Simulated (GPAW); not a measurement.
# Ba3Tb (I4/mmm) in GPAW: reference runs

How does Ba3Tb come out in PBE? The cell is run as given.

All numbers are computed with GPAW 26.7.0; they aren't measurements. Logs are shortened: lines on timing, memory, paths and dates and some standing lists are left out, and cuts for length are marked. The log counts tension as positive stress, the text compression.

### Step 1. The structure

The structure is tetragonal, space group I4/mmm (No. 139). Conventional cell: a = 5.897 Å, b = 5.897 Å, c = 11.912 Å, α = 90.00°, β = 90.00°, γ = 90.00°. Tb (site symmetry 4/mmm) is surrounded by 12 Ba at 4.17 to 4.19 Å. Around Ba (site symmetry 4/mmm) lie 4 Tb at 4.17 Å and 8 Ba at 4.19 Å. Ba (site symmetry -4m2) is surrounded by 8 Ba at 4.17 to 4.19 Å and 4 Tb at 4.19 Å.

The cell comes from a database or a generator and needn't be the stable form of this composition.

### Step 2. Single point, PBE, collinear spin, ferromagnetic start

File run.py:

```python
from ase import Atoms
from ase.dft.bandgap import bandgap
from ase.io import write
from ase.units import Bohr, GPa
from gpaw import GPAW, PW
from gpaw.elf import elf_from_dft_calculation

atoms = Atoms(['Tb', 'Ba', 'Ba', 'Ba'],
              cell=[[-2.948376, 2.948376, 5.956079],
                    [2.948376, -2.948376, 5.956079],
                    [2.948376, 2.948376, -5.956079]],
              scaled_positions=[[0.0, 0.0, 0.0],
                                [0.5, 0.5, 0.0],
                                [0.25, 0.75, 0.5],
                                [0.75, 0.25, 0.5]],
              pbc=True)
atoms.set_initial_magnetic_moments([6.0, 0.0, 0.0, 0.0])

calc = GPAW(mode=PW(800),
            xc='PBE',
            kpts={'size': (7, 7, 7), 'gamma': True},
            occupations={'name': 'fermi-dirac', 'width': 0.05},
            nbands=43,
            convergence={'density': 1e-05, 'energy': 1e-05},
            maxiter=150,
            txt='gpaw.txt')
atoms.calc = calc
energy = atoms.get_potential_energy()
forces = atoms.get_forces()
stress = atoms.get_stress()
calc.write('gs.gpw')
write('result.traj', atoms)
print(f'Energy: {energy:.6f} eV')
print('Forces (eV/A):')
print(forces.round(4))
print('Stress (GPa):', (stress / GPa).round(3))
print('Moments:', calc.get_magnetic_moments().round(3))
print('Fermi level:', round(calc.get_fermi_level(), 4), 'eV')
print(f'Gap: {bandgap(calc)[0]:.4f} eV, direct: {bandgap(calc, direct=True)[0]:.4f} eV')

# fields on the real-space grid
write('density.cube', atoms, data=calc.get_pseudo_density() * Bohr**3)
write('potential.cube', atoms, data=calc.get_electrostatic_potential())
write('spin.cube', atoms, data=(calc.get_pseudo_density(spin=0) - calc.get_pseudo_density(spin=1)) * Bohr**3)
write('elf.cube', atoms, data=elf_from_dft_calculation(calc).data)
```

Potentials or basis: GPAW PAW data sets (gpaw-data 1.2.1), pw.

On the command line:

```sh
> OMP_NUM_THREADS=1 python run.py
```

gpaw.txt:

```text
__  _  _
 | _ |_)|_||  |
 |__||  | ||/\| - 26.7.0

Input parameters:
  mode=PW(ecut=800.0),
  convergence={'density': 1e-05, 'energy': 1e-05},
  kpts=MonkhorstPack(size=(7, 7, 7), gamma=True),
  maxiter=150,
  nbands=43,
  occupations=Occupations(name='fermi-dirac', width=0.05),
  xc=XC(name='PBE')

Diagonalizing LCAO Hamiltonian
Converting LCAO to pw mode

       Ba

         Ba

              Ba

       Tb

Atoms  # Å, Bohr magnetons
|   | symbol |         x |        y |        z |    initial magnetic moments |
|---|--------|-----------|----------|----------|-----------------------------|
| 0 |     Tb |  0.000000 | 0.000000 | 0.000000 | ( 0.0000,  0.0000,  6.0000) |
| 1 |     Ba |  0.000000 | 0.000000 | 5.956079 | ( 0.0000,  0.0000,  0.0000) |
| 2 |     Ba |  2.948376 | 0.000000 | 2.978039 | ( 0.0000,  0.0000,  0.0000) |
| 3 |     Ba | -0.000000 | 2.948376 | 2.978039 | ( 0.0000,  0.0000,  0.0000) |

Unit cell  # Å
| periodic |         x |         y |         z |  lengths |     angles |
|----------|-----------|-----------|-----------|----------|------------|
|      yes | -2.948376 |  2.948376 |  5.956079 | 7.270538 | 132.152091 |
|      yes |  2.948376 | -2.948376 |  5.956079 | 7.270538 | 132.152091 |
|      yes |  2.948376 |  2.948376 | -5.956079 | 7.270538 |  69.988921 |

Number of symmetries: 16
Symmetry operations  # r_c * U_cc + t_c -> r_c
|    | kind |            matrix            |
|----|------|------------------------------|
|  0 |  σ   |  1, 1, 1,  0, 0,-1,  0,-1, 0 |
|  1 |  C4  |  1, 1, 1,  0, 0,-1, -1, 0, 0 |
|  2 |  E   |  1, 0, 0,  0, 1, 0,  0, 0, 1 |
|  3 |  σ   |  1, 0, 0,  0, 1, 0, -1,-1,-1 |
|  4 |  σ   |  0, 1, 0,  1, 0, 0,  0, 0, 1 |
|  5 |  C2  |  0, 1, 0,  1, 0, 0, -1,-1,-1 |
|  6 |  C2  |  0, 0, 1, -1,-1,-1,  1, 0, 0 |
|  7 |  S4  |  0, 0, 1, -1,-1,-1,  0, 1, 0 |
|  8 |  C4  |  0, 0,-1,  1, 1, 1,  0,-1, 0 |
|  9 |  σ   |  0, 0,-1,  1, 1, 1, -1, 0, 0 |
| 10 |  σ   |  0,-1, 0, -1, 0, 0,  1, 1, 1 |
| 11 |  C2  |  0,-1, 0, -1, 0, 0,  0, 0,-1 |
| 12 |  C2  | -1, 0, 0,  0,-1, 0,  1, 1, 1 |
| 13 |  i   | -1, 0, 0,  0,-1, 0,  0, 0,-1 |
| 14 |  S4  | -1,-1,-1,  0, 0, 1,  1, 0, 0 |
| 15 |  C2  | -1,-1,-1,  0, 0, 1,  0, 1, 0 |

BZ-sampling:
  Number of BZ points: 343
  Number of IBZ points: 40

  Monkhorst-Pack size: [7, 7, 7]
  Monkhorst-Pack shift: [0, 0, 0]

K-points  # in reciprocal-cell coordinates
|     |                                coordinates |     weight |
|-----|--------------------------------------------|------------|
|   0 | (  0.00000000,   0.00000000,   0.00000000) | 0.00291545 |
|   1 | (  0.14285714,  -0.14285714,   0.00000000) | 0.01166181 |
|   2 | (  0.14285714,  -0.14285714,   0.14285714) | 0.01166181 |
|   3 | (  0.14285714,   0.00000000,   0.00000000) | 0.02332362 |
|   4 | (  0.14285714,   0.14285714,  -0.14285714) | 0.00583090 |
|   5 | (  0.28571429,  -0.28571429,   0.00000000) | 0.01166181 |
|   6 | (  0.28571429,  -0.28571429,   0.14285714) | 0.02332362 |
|   7 | (  0.28571429,  -0.28571429,   0.28571429) | 0.01166181 |
|   8 | (  0.28571429,  -0.14285714,   0.00000000) | 0.04664723 |
|   9 | (  0.28571429,  -0.14285714,   0.14285714) | 0.02332362 |
| ... |                                            |            |
|  39 | (  0.42857143,   0.42857143,   0.42857143) | 0.02332362 |

Plane wave coefficients: 10677
Cutoff: 800.0 eV

Spin-components: 2 (collinear spins)
Bands:           43
Projectors:      26
Spin-degeneracy: 1
Datatype:        complex128

Parallelization:
  kpt:    1
  domain: 1
  band:   1

Density:
  Valence electrons: 49.0
  Components: 2
  Grid points: [48 48 48]
  Charge: 0.0  # |e|

Potential:
  Grid points: [48 48 48]

species:
  Tb:
    name:    Terbium
    Z:       65.0
    valence: 19
    core:    46
    charge:  0.0  # [|e|]
    compensation charges:
      type: gauss
      rc: 0.35  # [Å]
      lmax: 2
    cutoffs:
      filter: 1.17  # [Å]
      core: 1.82  # [Å]
    projectors
    | kind |    occ | energy [eV] | rcut [Å] |
    |------|--------|-------------|----------|
    |   5s |  2.000 |     -47.485 |    1.164 |
    |   6s |  2.000 |      -3.705 |    1.164 |
    |   5p |  6.000 |     -24.831 |    1.164 |
    |   6p |  0.000 |      -1.172 |    1.164 |
    |   5d |  0.000 |      -1.301 |    1.164 |
    |   4f |  9.000 |      -3.024 |    1.164 |
    |    d |        |      25.911 |    1.164 |
    |    f |        |      24.187 |    1.164 |

    Using partial waves for Tb as LCAO basis

  Ba:
    name:    Barium
    Z:       56.0
    valence: 10
    core:    46
    charge:  0.0  # [|e|]
    compensation charges:
      type: gauss
      rc: 0.37  # [Å]
      lmax: 2
    cutoffs:
      filter: 2.06  # [Å]
      core: 2.33  # [Å]
    projectors
    | kind |    occ | energy [eV] | rcut [Å] |
    |------|--------|-------------|----------|
    |   5s |  2.000 |     -33.644 |    1.164 |
    |   6s |  2.000 |      -3.229 |    1.164 |
    |   5p |  6.000 |     -18.744 |    1.164 |
    |    p |        |       0.000 |    1.164 |
    |    d |        |       0.000 |    1.164 |
    |    d |        |      27.211 |    1.164 |

    Using partial waves for Ba as LCAO basis

Reference energy: -982448.774150  # eV

eigensolver:
  PPCG
  Converge bands: occupied
  niter=2

density mixing:
  MSR1-Mixer
  Pratt-step length: 0.05
  Maximum mixing coefficient: 0.75
  Old densities: 10
  SVD Regularization: 0.005
  Good broyden scale: 1.0
  Trust region scale: 1.0
  Backstep threshold: 4.0
  History deletion threshold: 6.0
  Fourier metric: weight=20.0, sigma=0.015

occupation numbers:
  Fermi-Dirac:
    width: 0.0500  # eV

poisson solver:
  ecut: 6400.0  # eV

xc functional:
  name: PBE with 2 nearest neighbor stencil

convergence criteria:
- Maximum integral of absolute [dens]ity change: 1e-05 electrons / valence electron
- Maximum [total energy] change in last 3 cyles: 1e-05 eV / valence electron
- Maximum integral of absolute [eigenst]ate change: 4e-08 eV^2 / valence electron
maximum number of iterations: 150

SCF iterations
|iter     | |      energy | eigst |  dens |  magmom |
|---------|-|-------------|-------|-------|---------|
|iter:   1| |  -38.698683 | +0.32 |       |  +5.8380|
|iter:   2| |  -14.761064 | -0.10 | -0.47 |  +5.5768|
|iter:   3| |  -12.982506 | -1.58 | -0.86 |  +5.6517|
|iter:   4| |  -21.191108 | -1.19 | -0.97 |  +5.7975|
|iter:   5| |  -17.991372 | -0.42 | -0.49 |  +5.6581|
|iter:   6| |  -16.668763 | -1.99 | -0.90 |  +5.7085|
|iter:   7| |  -12.317507 | -1.09 | -0.93 |  +5.8461|
|iter:   8| |  -12.637237 | -2.59 | -1.58 |  +5.9199|
|iter:   9| |  -12.313428 | -3.01 | -1.06 |  +5.9566|
|iter:  10| |  -12.904503 | -2.85 | -1.40 |  +5.9522|
|iter:  11| |  -12.328571 | -2.85 | -1.04 |  +5.9937|
[... 5 lines left out ...]
|iter:  17| |  -12.288736 | -2.58 | -1.07 |  +6.2309|
|iter:  18| |  -12.269449 | -3.75 | -1.75 |  +6.2579|
|iter:  19| |  -12.287774 | -4.28 | -2.32 |  +6.2440|
|iter:  20| |  -12.267981 | -4.12 | -1.77 |  +6.2611|
|iter:  21| |  -12.269927 | -5.07 | -2.14 |  +6.2531|
|iter:  22| |  -12.269407 | -6.09 | -2.65 |  +6.2507|
|iter:  23| |  -12.271679 | -5.22 | -2.49 |  +6.2406|
|iter:  24| |  -12.270947 | -6.46 | -2.78 |  +6.2414|
|iter:  25| |  -12.271047 | -6.95 | -3.12 |  +6.2408|
|iter:  26| |  -12.271438 | -5.95 | -3.26 |  +6.2397|
|iter:  27| |  -12.271388c| -6.22 | -3.25 |  +6.2412|
|iter:  28| |  -12.271581c| -6.04 | -3.45 |  +6.2450|
|iter:  29| |  -12.271656c| -6.26 | -3.72 |  +6.2519|
|iter:  30| |  -12.271672c| -7.21 | -3.95 |  +6.2551|
|iter:  31| |  -12.271719c| -7.74c| -4.05 |  +6.2597|
|iter:  32| |  -12.271680c| -7.81c| -3.87 |  +6.2641|
|iter:  33| |  -12.271649c| -8.16c| -4.30 |  +6.2665|
|iter:  34| |  -12.271647c| -7.77c| -4.81 |  +6.2677|
|iter:  35| |  -12.271643c| -7.81c| -4.96 |  +6.2676|
|iter:  36| |  -12.271640c| -8.01c| -4.97 |  +6.2679|
|iter:  37| |  -12.271639c| -8.29c| -5.10c|  +6.2680|

Converged in 37 steps
Energy contributions relative to reference atoms: (reference = -982448.774150)

Energy contributions:
  Kinetic:         -32.779915
  Coulomb:          36.106864
  Zero:              0.976263
  External:          0.000000
  Xc:              -16.467912
  Entropy:          -0.213877
  Spinorbit:         0.000000
  ----------------------------
  Free energy:     -12.378577
  Extrapolated:    -12.271639

dipole moment: (-33.750091, -33.750091, 4.032224)  # |e|*Ang

Total magnetic moment: (0.000000, 0.000000, 6.268006)

Local magnetic moments
|        x |        y |        z |
|----------|----------|----------|
| 0.000000 | 0.000000 | 5.632390 |  # Tb   0
| 0.000000 | 0.000000 | 0.010983 |  # Ba   1
| 0.000000 | 0.000000 | 0.012702 |  # Ba   2
| 0.000000 | 0.000000 | 0.012702 |  # Ba   3

Fermi level: 6.061
Eigenvalues  # (at kpt = [0.000, 0.000, 0.000])
| band index |      eig [eV] | occ [0-1] |      eig [eV] | occ [0-1] |
|------------|---------------|-----------|---------------|-----------|
|          0 |       -40.559 |     1.000 |       -37.995 |     1.000 |
|        ... |               |           |               |           |
|         16 |         1.920 |     1.000 |         2.911 |     1.000 |
|         17 |         1.922 |     1.000 |         5.045 |     1.000 |
|         18 |         1.922 |     1.000 |         5.709 |     0.999 |
|         19 |         1.943 |     1.000 |         5.877 |     0.975 |
|         20 |         1.949 |     1.000 |         6.063 |     0.490 |
|         21 |         1.949 |     1.000 |         6.119 |     0.236 |
[... 8 lines left out ...]
|         30 |         6.709 |     0.000 |         7.104 |     0.000 |
|         31 |         6.709 |     0.000 |         7.104 |     0.000 |
|        ... |               |           |               |           |
|         42 |        11.576 |     0.000 |        11.949 |     0.000 |

No gap
No difference between direct/indirect transitions

Forces  # eV/Ang
|        x |       y |       z |
|----------|---------|---------|
|  0.00000 | 0.00000 | 0.00000 |  # Tb   0
| -0.00000 | 0.00000 | 0.00000 |  # Ba   1
|  0.00000 | 0.00000 | 0.00000 |  # Ba   2
|  0.00000 | 0.00000 | 0.00000 |  # Ba   3

Stress tensor  # eV/Ang^3
|         x |         y |         z |
|-----------|-----------|-----------|
| -0.003661 |  0.000000 |  0.000000 |
|  0.000000 | -0.003661 |  0.000000 |
|  0.000000 |  0.000000 | -0.003153 |

# Writing to gs.gpw (mode='')
```

Wall time 31 min (1 thread of Intel Xeon Platinum 8488C (Sapphire Rapids), shared host); peak memory 1.2 GiB.

What came out:

| Quantity | Value |
| --- | --- |
| Free energy | -12.3786 eV |
| Pressure | 0.6 GPa |
| Band gap on the k mesh | none (metal or under the smearing width) |
| Net moment | 6.27 μB per cell |
| Site moments | Tb +5.63; Ba +0.01 μB |

Caveat: one-centre terms of the f shell are cut off; the magnetic or orbital state may not be the lowest; spin-orbit coupling is left out, which moves the levels of the heavy elements; without U or exact exchange the f levels are misplaced, which can close gaps and shift moments and volumes.
